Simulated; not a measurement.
# C3H11HfNO3: single points with varied inputs

How do the results and run time of C3H11HfNO3 respond when the settings are drawn wide?

Computed with an electronic-structure code, Gaussian basis. Level: the settings change from run to run.

### Step 1. The relaxed structure

The structure was relaxed beforehand with PBE0-D4 in a triple-zeta def2 set. Hf takes a core potential in def2 sets; no spin-orbit term is included.

19 atoms, charge 0, spin multiplicity 1.

Atoms are counted from 1 here; the program's logs count them from 0.

Bond lengths: C1–C2 1.522 Å, C1–H9 1.094 Å, C1–H10 1.093 Å, C1–H11 1.094 Å, C2–C3 1.519 Å, C2–N4 1.451 Å, C2–H12 1.102 Å, C3–H13 1.094 Å, C3–H14 1.096 Å, C3–H15 1.092 Å, N4–Hf5 2.045 Å, N4–H16 1.014 Å, Hf5–O6 1.944 Å, Hf5–O7 1.944 Å, Hf5–O8 1.935 Å, O6–H17 0.952 Å, O7–H18 0.951 Å, O8–H19 0.951 Å. Angles: C2–C1–H9 111.3°, C2–C1–H10 110.9°, C2–C1–H11 110.2°, H9–C1–H10 107.9°, H9–C1–H11 108.6°, H10–C1–H11 107.9°, C1–C2–C3 110.9°, C1–C2–N4 111.4°, C1–C2–H12 107.7°, C3–C2–N4 109.6°, C3–C2–H12 107.4°, N4–C2–H12 109.7°, C2–C3–H13 111.1°, C2–C3–H14 110.4°, C2–C3–H15 111.1°, H13–C3–H14 108.5°, H13–C3–H15 107.9°, H14–C3–H15 107.7° and more.

### Step 2. revPBE0/def2-mTZVP

Set apart from the defaults: D3(BJ) with three-body dispersion.

Contents of in.yaml:

```yaml
crystal:
  periodic: [false, false, false]
  atoms:
    - {symbol: C, position_ang: [0.780593, -1.873082, 1.431398]}
    - {symbol: C, position_ang: [0.934086, -1.013406, 0.184559]}
    - {symbol: C, position_ang: [1.617486, 0.302978, 0.514219]}
    - {symbol: N, position_ang: [-0.349213, -0.752877, -0.439653]}
    - {symbol: Hf, position_ang: [-1.288232, 0.983928, -0.970588]}
    - {symbol: O, position_ang: [-1.793949, 2.005962, 0.603682]}
    - {symbol: O, position_ang: [-0.110015, 2.089208, -2.051176]}
    - {symbol: O, position_ang: [-2.857087, 0.372202, -1.924404]}
    - {symbol: H, position_ang: [1.752584, -2.100354, 1.878549]}
    - {symbol: H, position_ang: [0.290701, -2.821463, 1.194248]}
    - {symbol: H, position_ang: [0.168069, -1.354233, 2.174264]}
    - {symbol: H, position_ang: [1.585594, -1.556171, -0.518976]}
    - {symbol: H, position_ang: [1.763986, 0.906623, -0.385776]}
    - {symbol: H, position_ang: [1.014058, 0.878978, 1.225317]}
    - {symbol: H, position_ang: [2.595897, 0.134771, 0.968739]}
    - {symbol: H, position_ang: [-0.841498, -1.618979, -0.626709]}
    - {symbol: H, position_ang: [-2.005715, 2.047597, 1.530384]}
    - {symbol: H, position_ang: [0.325568, 2.910062, -2.254755]}
    - {symbol: H, position_ang: [-3.582912, 0.458244, -2.533341]}
basis:
  gaussian: {orbitals: def2-mTZVP}
hamiltonian: {xc: {name: revPBE0}, dispersion: d3bjatm}
output: {forces: true}
```

Started as:

```bash
> dft run in.yaml --threads 4 --pin off --events-out ev --progress --plain --max-ram 66560MiB --backend cpu
```

The program printed, cut to the lines that bear on the results:

```text
Functional definition: revPBE0
  name "revPBE0"
  cite "Zhang & Yang, Phys. Rev. Lett. 80, 890 (1998) doi:10.1103/PhysRevLett.80.890"
  cite "Adamo & Barone, J. Chem. Phys. 110, 6158 (1999) doi:10.1063/1.478522"
  cite "Perdew, Burke & Ernzerhof, Phys. Rev. Lett. 77, 3865 (1996) doi:10.1103/PhysRevLett.77.3865"
[...]
2116 factors; integrals over basis functions are off by at most 1.0e-3 eV
[...]
mean field -12232.77192139 eV, -449.5460764405 hartree, gradient 2.8e-5 eV, S^2 0.000000; 0 other end points of the search recorded, 0 dependent functions left out
[...]
reference -12232.77197912 eV, -449.5460785622 hartree; 36, 36 occupied and 181, 181 virtual orbitals, 2116 factors
Total energy: -12233.68275991 eV, -449.5795491387 hartree
Atom 0 at     0.780593    -1.873082     1.431398 Å, force    -0.020186    -0.031407     0.085183 eV/Å
Atom 1 at     0.934086    -1.013406     0.184559 Å, force     0.117425    -0.059569    -0.042301 eV/Å
Atom 2 at     1.617486     0.302978     0.514219 Å, force     0.030214     0.096971     0.024864 eV/Å
Atom 3 at    -0.349213    -0.752877    -0.439653 Å, force    -0.075468     0.031485    -0.047377 eV/Å
Atom 4 at    -1.288232     0.983928    -0.970588 Å, force     0.029973    -0.025595     0.070589 eV/Å
Atom 5 at    -1.793949     2.005962     0.603682 Å, force    -0.030695     0.247957    -0.101355 eV/Å
Atom 6 at    -0.110015     2.089208    -2.051176 Å, force     0.074569    -0.167053    -0.180685 eV/Å
Atom 7 at    -2.857087     0.372202    -1.924404 Å, force    -0.016030    -0.224650     0.088296 eV/Å
Atom 8 at     1.752584    -2.100354     1.878549 Å, force     0.008361    -0.006492     0.006847 eV/Å
Atom 9 at     0.290701    -2.821463     1.194248 Å, force    -0.003727    -0.015954     0.003890 eV/Å
Atom 10 at     0.168069    -1.354233     2.174264 Å, force     0.001028    -0.003184    -0.005150 eV/Å
Atom 11 at     1.585594    -1.556171    -0.518976 Å, force     0.001786     0.001506    -0.002574 eV/Å
Atom 12 at     1.763986     0.906623    -0.385776 Å, force     0.016784    -0.006169     0.019016 eV/Å
Atom 13 at     1.014058     0.878978     1.225317 Å, force     0.020423    -0.003202    -0.005513 eV/Å
Atom 14 at     2.595897     0.134771     0.968739 Å, force     0.005714     0.001935    -0.000480 eV/Å
Atom 15 at    -0.841498    -1.618979    -0.626709 Å, force    -0.043540    -0.094204    -0.017369 eV/Å
Atom 16 at    -2.005715     2.047597     1.530384 Å, force    -0.028811    -0.093052     0.238979 eV/Å
Atom 17 at     0.325568     2.910062    -2.254755 Å, force     0.060260     0.241522     0.034605 eV/Å
Atom 18 at    -3.582912     0.458244    -2.533341 Å, force    -0.148080     0.109155    -0.169466 eV/Å
Dipole moment:    -0.027054     0.042335     0.064984 e Å
```

Wall time 5.5 s (4 threads of AMD EPYC 7R13, shared host).

Largest force 0.270 eV/Å, dipole 0.39 D.

### Step 3. revPBE0/def2-TZVPP

Set apart from the defaults: a grid of angular degree 23.

Edit in.yaml of step 2 so:

```diff
@@ -23,4 +23,3 @@
 basis:
-  gaussian: {orbitals: def2-mTZVP}
-hamiltonian: {xc: {name: revPBE0}, dispersion: d3bjatm}
-output: {forces: true}
+  gaussian: {orbitals: def2-TZVPP, final_grid: {core_spheres: 8, valence_spheres: 7, degree: 23}}
+hamiltonian: {xc: {name: revPBE0}}
```

Started as:

```bash
> dft run in.yaml --threads 4 --pin off --events-out ev --progress --plain --max-ram 66560MiB --backend cuda --devices 0, --max-vram 37GiB
```

The program printed, cut to the lines that bear on the results:

```text
Functional definition: revPBE0
  name "revPBE0"
  cite "Zhang & Yang, Phys. Rev. Lett. 80, 890 (1998) doi:10.1103/PhysRevLett.80.890"
  cite "Adamo & Barone, J. Chem. Phys. 110, 6158 (1999) doi:10.1063/1.478522"
  cite "Perdew, Burke & Ernzerhof, Phys. Rev. Lett. 77, 3865 (1996) doi:10.1103/PhysRevLett.77.3865"
[...]
2201 factors; their error is unknown
[...]
mean field -12234.74845591 eV, -449.6187127442 hartree, gradient 4.9e-5 eV, S^2 0.000000; 0 other end points of the search recorded, 0 dependent functions left out
reference -12234.74850244 eV, -449.6187144544 hartree; 36, 36 occupied and 391, 391 virtual orbitals, 2201 factors
Total energy: -12234.74850244 eV, -449.6187144544 hartree
```

Wall time 5.5 s (1 × H100 (card shared with other runs) with 4 threads of AMD EPYC 7R13, shared host).

### Step 4. SVWN5/ANO-RCC-VTZP

Edit in.yaml of step 3 so:

```diff
@@ -23,3 +23,3 @@
 basis:
-  gaussian: {orbitals: def2-TZVPP, final_grid: {core_spheres: 8, valence_spheres: 7, degree: 23}}
-hamiltonian: {xc: {name: revPBE0}}
+  gaussian: {orbitals: ANO-RCC-VTZP}
+hamiltonian: {xc: {name: SVWN5}}
```

Same command.

The program printed:

```text
Functional definition: SVWN5
  name "SVWN5"
  cite "Dirac, Proc. Camb. Phil. Soc. 26, 376 (1930) doi:10.1017/S0305004100016108"
  cite "Slater, Phys. Rev. 81, 385 (1951) doi:10.1103/PhysRev.81.385"
  cite "Vosko, Wilk & Nusair, Can. J. Phys. 58, 1200 (1980) doi:10.1139/p80-159"
  exchange = slater_x
  correlation = vwn5_c
3110 factors; their error is unknown
mean field evaluation 1: about -420892.8861 eV, gradient 1.7e2 eV
mean field evaluation 2: about -420580.7870 eV, gradient 4.5e2 eV
mean field evaluation 4: about -420934.8837 eV, gradient 4.7e1 eV
mean field evaluation 8: about -420937.3676 eV, gradient 9.5e-1 eV
mean field evaluation 16: about -420937.3162 eV, gradient 3.3e-3 eV
mean field -420937.31619936 eV, -15469.1610487660 hartree, gradient 7.3e-5 eV, S^2 0.000000; 0 other end points of the search recorded, 0 dependent functions left out
reference -420937.31631747 eV, -15469.1610531063 hartree; 66, 66 occupied and 402, 402 virtual orbitals, 3110 factors
Total energy: -420937.31631747 eV, -15469.1610531063 hartree
Relativity: scalar
```

Run time: 9 s. Hardware: 1 × H100 (card shared with other runs) with 4 threads of AMD EPYC 7R13, shared host; peak host memory 1.5 GiB.

### Step 5. PBE0-DH/def2-mTZVPP

Options: charge +1, multiplicity 2, the search for lower states set to light.

Edit in.yaml of step 4 so:

```diff
@@ -23,3 +23,7 @@
 basis:
-  gaussian: {orbitals: ANO-RCC-VTZP}
-hamiltonian: {xc: {name: SVWN5}}
+  gaussian: {orbitals: def2-mTZVPP}
+total_charge: 1
+magnetization: {spin_polarized: true, initial_magnetization: 1}
+hamiltonian: {xc: {name: PBE0-DH}}
+scf: {lower_state_search: light}
+output: {forces: true}
```

Started as:

```bash
> dft run in.yaml --threads 4 --pin off --events-out ev --progress --plain --max-ram 66560MiB --backend cpu
```

The program printed, cut to the lines that bear on the results:

```text
Functional definition: PBE0-DH
  name "PBE0-DH"
  cite "Brémond & Adamo, J. Chem. Phys. 135, 024106 (2011) doi:10.1063/1.3604569"
  cite "Perdew, Burke & Ernzerhof, Phys. Rev. Lett. 77, 3865 (1996) doi:10.1103/PhysRevLett.77.3865"
[...]
2329 factors; integrals over basis functions are off by at most 1.2e-3 eV
[...]
mean field -12209.55603000 eV, -448.6929081684 hartree, gradient 3.9e-6 eV, S^2 0.757147; 0 other end points of the search recorded, 0 dependent functions left out
7 core orbitals not correlated: weight in the atoms' cores, before any rotation towards them, 1.000 or more for the frozen orbitals, at most 0.000 for the correlated occupied ones
reference -12209.55605311 eV, -448.6929090175 hartree; 29, 28 occupied and 208, 209 virtual orbitals, 2329 factors
second order -50.55472778 eV of doubles, -0.00000000 eV of singles
[...]
Atom 9 at     0.290701    -2.821463     1.194248 Å, force     0.098608     0.054005     0.092464 eV/Å
Atom 10 at     0.168069    -1.354233     2.174264 Å, force     0.157956    -0.051935    -0.088025 eV/Å
Atom 11 at     1.585594    -1.556171    -0.518976 Å, force    -0.443601    -0.158939    -0.246572 eV/Å
Atom 12 at     1.763986     0.906623    -0.385776 Å, force     0.069876    -0.043812     0.100236 eV/Å
Atom 13 at     1.014058     0.878978     1.225317 Å, force     0.134033    -0.082861    -0.029105 eV/Å
Atom 14 at     2.595897     0.134771     0.968739 Å, force    -0.185958    -0.023172    -0.095394 eV/Å
Atom 15 at    -0.841498    -1.618979    -0.626709 Å, force    -0.122422    -0.426816    -0.032265 eV/Å
Atom 16 at    -2.005715     2.047597     1.530384 Å, force    -0.180304     0.158577     0.051541 eV/Å
Atom 17 at     0.325568     2.910062    -2.254755 Å, force    -0.021802     0.134952    -0.014994 eV/Å
Atom 18 at    -3.582912     0.458244    -2.533341 Å, force    -0.057714     0.031855    -0.067305 eV/Å
Dipole moment:     0.588295    -0.864752     0.436448 e Å
```

Run time: 50 s. Hardware: 4 threads of AMD EPYC 7R13, shared host; peak memory 1.6 GiB.

Largest force 5.313 eV/Å, ⟨S²⟩ 0.757.

### Step 6. wB97M-V/def2-mTZVPP

This run has charge +1, multiplicity 2, coordinates scaled by 1.12.

Contents of in.yaml:

```yaml
crystal:
  periodic: [false, false, false]
  atoms:
    - {symbol: C, position_ang: [0.874264, -2.097852, 1.603165]}
    - {symbol: C, position_ang: [1.046176, -1.135015, 0.206706]}
    - {symbol: C, position_ang: [1.811584, 0.339335, 0.575925]}
    - {symbol: N, position_ang: [-0.391119, -0.843222, -0.492411]}
    - {symbol: Hf, position_ang: [-1.442819, 1.102000, -1.087059]}
    - {symbol: O, position_ang: [-2.009223, 2.246678, 0.676123]}
    - {symbol: O, position_ang: [-0.123217, 2.339913, -2.297318]}
    - {symbol: O, position_ang: [-3.199938, 0.416866, -2.155333]}
    - {symbol: H, position_ang: [1.962894, -2.352396, 2.103975]}
    - {symbol: H, position_ang: [0.325585, -3.160038, 1.337557]}
    - {symbol: H, position_ang: [0.188237, -1.516740, 2.435175]}
    - {symbol: H, position_ang: [1.775865, -1.742911, -0.581253]}
    - {symbol: H, position_ang: [1.975665, 1.015418, -0.432069]}
    - {symbol: H, position_ang: [1.135745, 0.984456, 1.372355]}
    - {symbol: H, position_ang: [2.907405, 0.150944, 1.084988]}
    - {symbol: H, position_ang: [-0.942478, -1.813257, -0.701914]}
    - {symbol: H, position_ang: [-2.246401, 2.293309, 1.714030]}
    - {symbol: H, position_ang: [0.364636, 3.259269, -2.525326]}
    - {symbol: H, position_ang: [-4.012862, 0.513233, -2.837341]}
basis:
  gaussian: {orbitals: def2-mTZVPP}
total_charge: 1
magnetization: {spin_polarized: true, initial_magnetization: 1}
hamiltonian: {xc: {name: wB97M-V}}
output: {forces: true}
```

The command is unchanged.

The program printed:

```text
Functional definition: wB97M-V
  name "wB97M-V"
  cite "Mardirossian & Head-Gordon, J. Chem. Phys. 144, 214110 (2016) doi:10.1063/1.4952647"
  cite "Becke, J. Chem. Phys. 107, 8554 (1997) doi:10.1063/1.475007"
  cite "Vydrov & Van Voorhis, J. Chem. Phys. 133, 244103 (2010) doi:10.1063/1.3521275"
  # Of w^i u^j: cxij and so on, Table III.
  parameter omega = 0.3/bohr
  parameter cx = 0.15
  parameter cx01 = 1.007
  parameter cx10 = 0.259
  parameter css00 = 0.443
  parameter css04 = -1.437
  parameter css10 = -4.535
  parameter css20 = -3.390
  parameter css43 = 4.278
  parameter cos00 = 1.000
  parameter cos10 = 1.358
  parameter cos20 = 2.924
  parameter cos21 = -8.812
  parameter cos60 = -1.390
  parameter cos61 = 9.142
  parameter b = 6.0
  parameter c = 0.01
  gx(w, u) = 1 - cx + cx01*u + cx10*w
  gss(w, u) = css00 + css04*u^4 + css10*w + css20*w^2 + css43*w^4*u^3
  gos(w, u) = cos00 + cos10*w + (cos20 + cos21*u)*w^2 + (cos60 + cos61*u)*w^6
  exchange = spin_sum(e_x_unif_sr(omega)*gx(b97_w, b97_u_x)) + cx*exact_x_sr(omega) + exact_x_lr(omega)
  correlation = spin_sum(e_c_pw_mod_same_spin*gss(b97_w, b97_u_same))
      + integral(e_c_pw_mod_opposite_spin*gos(b97_w_opposite, b97_u_opposite)) + vv10(b, c)
2138 factors; their error is unknown
580 factors; integrals over basis functions are off by at most 9.5e-6 eV
mean field evaluation 1: about -12193.6239 eV, gradient 8.1e1 eV
mean field evaluation 2: about -12134.9826 eV, gradient 1.5e2 eV
mean field evaluation 4: about -12217.9133 eV, gradient 7.1e0 eV
mean field evaluation 8: about -12218.2131 eV, gradient 3.3e-1 eV
mean field evaluation 16: about -12218.2086 eV, gradient 2.9e-3 eV
mean field -12218.20860729 eV, -449.0108845187 hartree, gradient 5.6e-5 eV, S^2 0.756202; 0 other end points of the search recorded, 0 dependent functions left out
the calculation of the forces begins
reference -12218.20866518 eV, -449.0108866461 hartree; 36, 35 occupied and 208, 209 virtual orbitals, 2138 factors
Total energy: -12218.20866518 eV, -449.0108866461 hartree
Atom 0 at     0.874264    -2.097852     1.603165 Å, force    -0.723981    -0.360965     0.358381 eV/Å
Atom 1 at     1.046176    -1.135015     0.206706 Å, force     1.016114     0.430378     0.393875 eV/Å
Atom 2 at     1.811584     0.339335     0.575925 Å, force    -0.303561     0.379444    -0.035462 eV/Å
Atom 3 at    -0.391119    -0.843222    -0.492411 Å, force     1.291815    -3.069370     0.690075 eV/Å
Atom 4 at    -1.442819     1.102000    -1.087059 Å, force    -2.223594     4.074523    -1.044575 eV/Å
Atom 5 at    -2.009223     2.246678     0.676123 Å, force     0.530620    -2.238654     0.212884 eV/Å
Atom 6 at    -0.123217     2.339913    -2.297318 Å, force    -0.742147     0.278544     1.514268 eV/Å
Atom 7 at    -3.199938     0.416866    -2.155333 Å, force     0.869518     1.305305    -0.055601 eV/Å
Atom 8 at     1.962894    -2.352396     2.103975 Å, force    -2.793239     0.874733    -1.592646 eV/Å
Atom 9 at     0.325585    -3.160038     1.337557 Å, force     1.461461     2.793657     0.597679 eV/Å
Atom 10 at     0.188237    -1.516740     2.435175 Å, force     1.852841    -1.435938    -2.250341 eV/Å
Atom 11 at     1.775865    -1.742911    -0.581253 Å, force    -2.292848     1.481899     1.731970 eV/Å
Atom 12 at     1.975665     1.015418    -0.432069 Å, force    -0.450450    -1.820416     2.525980 eV/Å
Atom 13 at     1.135745     0.984456     1.372355 Å, force     1.694922    -1.745649    -2.032289 eV/Å
Atom 14 at     2.907405     0.150944     1.084988 Å, force    -2.967248     0.283166    -1.385796 eV/Å
Atom 15 at    -0.942478    -1.813257    -0.701914 Å, force     1.737198     2.676744     0.690706 eV/Å
Atom 16 at    -2.246401     2.293309     1.714030 Å, force     0.844054    -0.378978    -3.988828 eV/Å
Atom 17 at     0.364636     3.259269    -2.525326 Å, force    -2.019209    -3.392709     1.107153 eV/Å
Atom 18 at    -4.012862     0.513233    -2.837341 Å, force     3.217733    -0.135711     2.562564 eV/Å
Dipole moment:     0.689455    -0.990463     0.510306 e Å
```

Run time: 30 s. Hardware: 4 threads of AMD EPYC 7R13, shared host; peak memory 1.8 GiB.

Largest force 4.758 eV/Å, ⟨S²⟩ 0.756.

### Step 7. SPW92/def2-mTZVP

Options: charge +1, multiplicity 2, restricted open-shell orbitals, finite nuclei, high accuracy.

Contents of in.yaml:

```yaml
crystal:
  periodic: [false, false, false]
  atoms:
    - {symbol: C, position_ang: [0.780593, -1.873082, 1.431398]}
    - {symbol: C, position_ang: [0.934086, -1.013406, 0.184559]}
    - {symbol: C, position_ang: [1.617486, 0.302978, 0.514219]}
    - {symbol: N, position_ang: [-0.349213, -0.752877, -0.439653]}
    - {symbol: Hf, position_ang: [-1.288232, 0.983928, -0.970588]}
    - {symbol: O, position_ang: [-1.793949, 2.005962, 0.603682]}
    - {symbol: O, position_ang: [-0.110015, 2.089208, -2.051176]}
    - {symbol: O, position_ang: [-2.857087, 0.372202, -1.924404]}
    - {symbol: H, position_ang: [1.752584, -2.100354, 1.878549]}
    - {symbol: H, position_ang: [0.290701, -2.821463, 1.194248]}
    - {symbol: H, position_ang: [0.168069, -1.354233, 2.174264]}
    - {symbol: H, position_ang: [1.585594, -1.556171, -0.518976]}
    - {symbol: H, position_ang: [1.763986, 0.906623, -0.385776]}
    - {symbol: H, position_ang: [1.014058, 0.878978, 1.225317]}
    - {symbol: H, position_ang: [2.595897, 0.134771, 0.968739]}
    - {symbol: H, position_ang: [-0.841498, -1.618979, -0.626709]}
    - {symbol: H, position_ang: [-2.005715, 2.047597, 1.530384]}
    - {symbol: H, position_ang: [0.325568, 2.910062, -2.254755]}
    - {symbol: H, position_ang: [-3.582912, 0.458244, -2.533341]}
basis:
  gaussian: {orbitals: def2-mTZVP, nuclear_model: gaussian}
total_charge: 1
magnetization: {spin_polarized: false, initial_magnetization: 1}
hamiltonian: {xc: {name: SPW92}}
accuracy: high
```

The command is unchanged.

The program printed, cut to the lines that bear on the results:

```text
Functional definition: SPW92
  name "SPW92"
  cite "Dirac, Proc. Camb. Phil. Soc. 26, 376 (1930) doi:10.1017/S0305004100016108"
  cite "Slater, Phys. Rev. 81, 385 (1951) doi:10.1103/PhysRev.81.385"
  cite "Perdew & Wang, Phys. Rev. B 45, 13244 (1992) doi:10.1103/PhysRevB.45.13244"
[...]
4511 factors; integrals over basis functions are off by at most 1.0e-7 eV
[...]
mean field -12139.87892032 eV, -446.1323216162 hartree, gradient 5.8e-8 eV, S^2 0.750000; 8 other end points of the search recorded, 0 dependent functions left out
reference -12139.87892625 eV, -446.1323218343 hartree; 36, 35 occupied and 181, 182 virtual orbitals, 4511 factors
Total energy: -12139.87892625 eV, -446.1323218343 hartree
```

Run time: 23 s. Hardware: 4 threads of AMD EPYC 7R13, shared host; peak memory 1.6 GiB.

(Continued in part 2 of 2.)
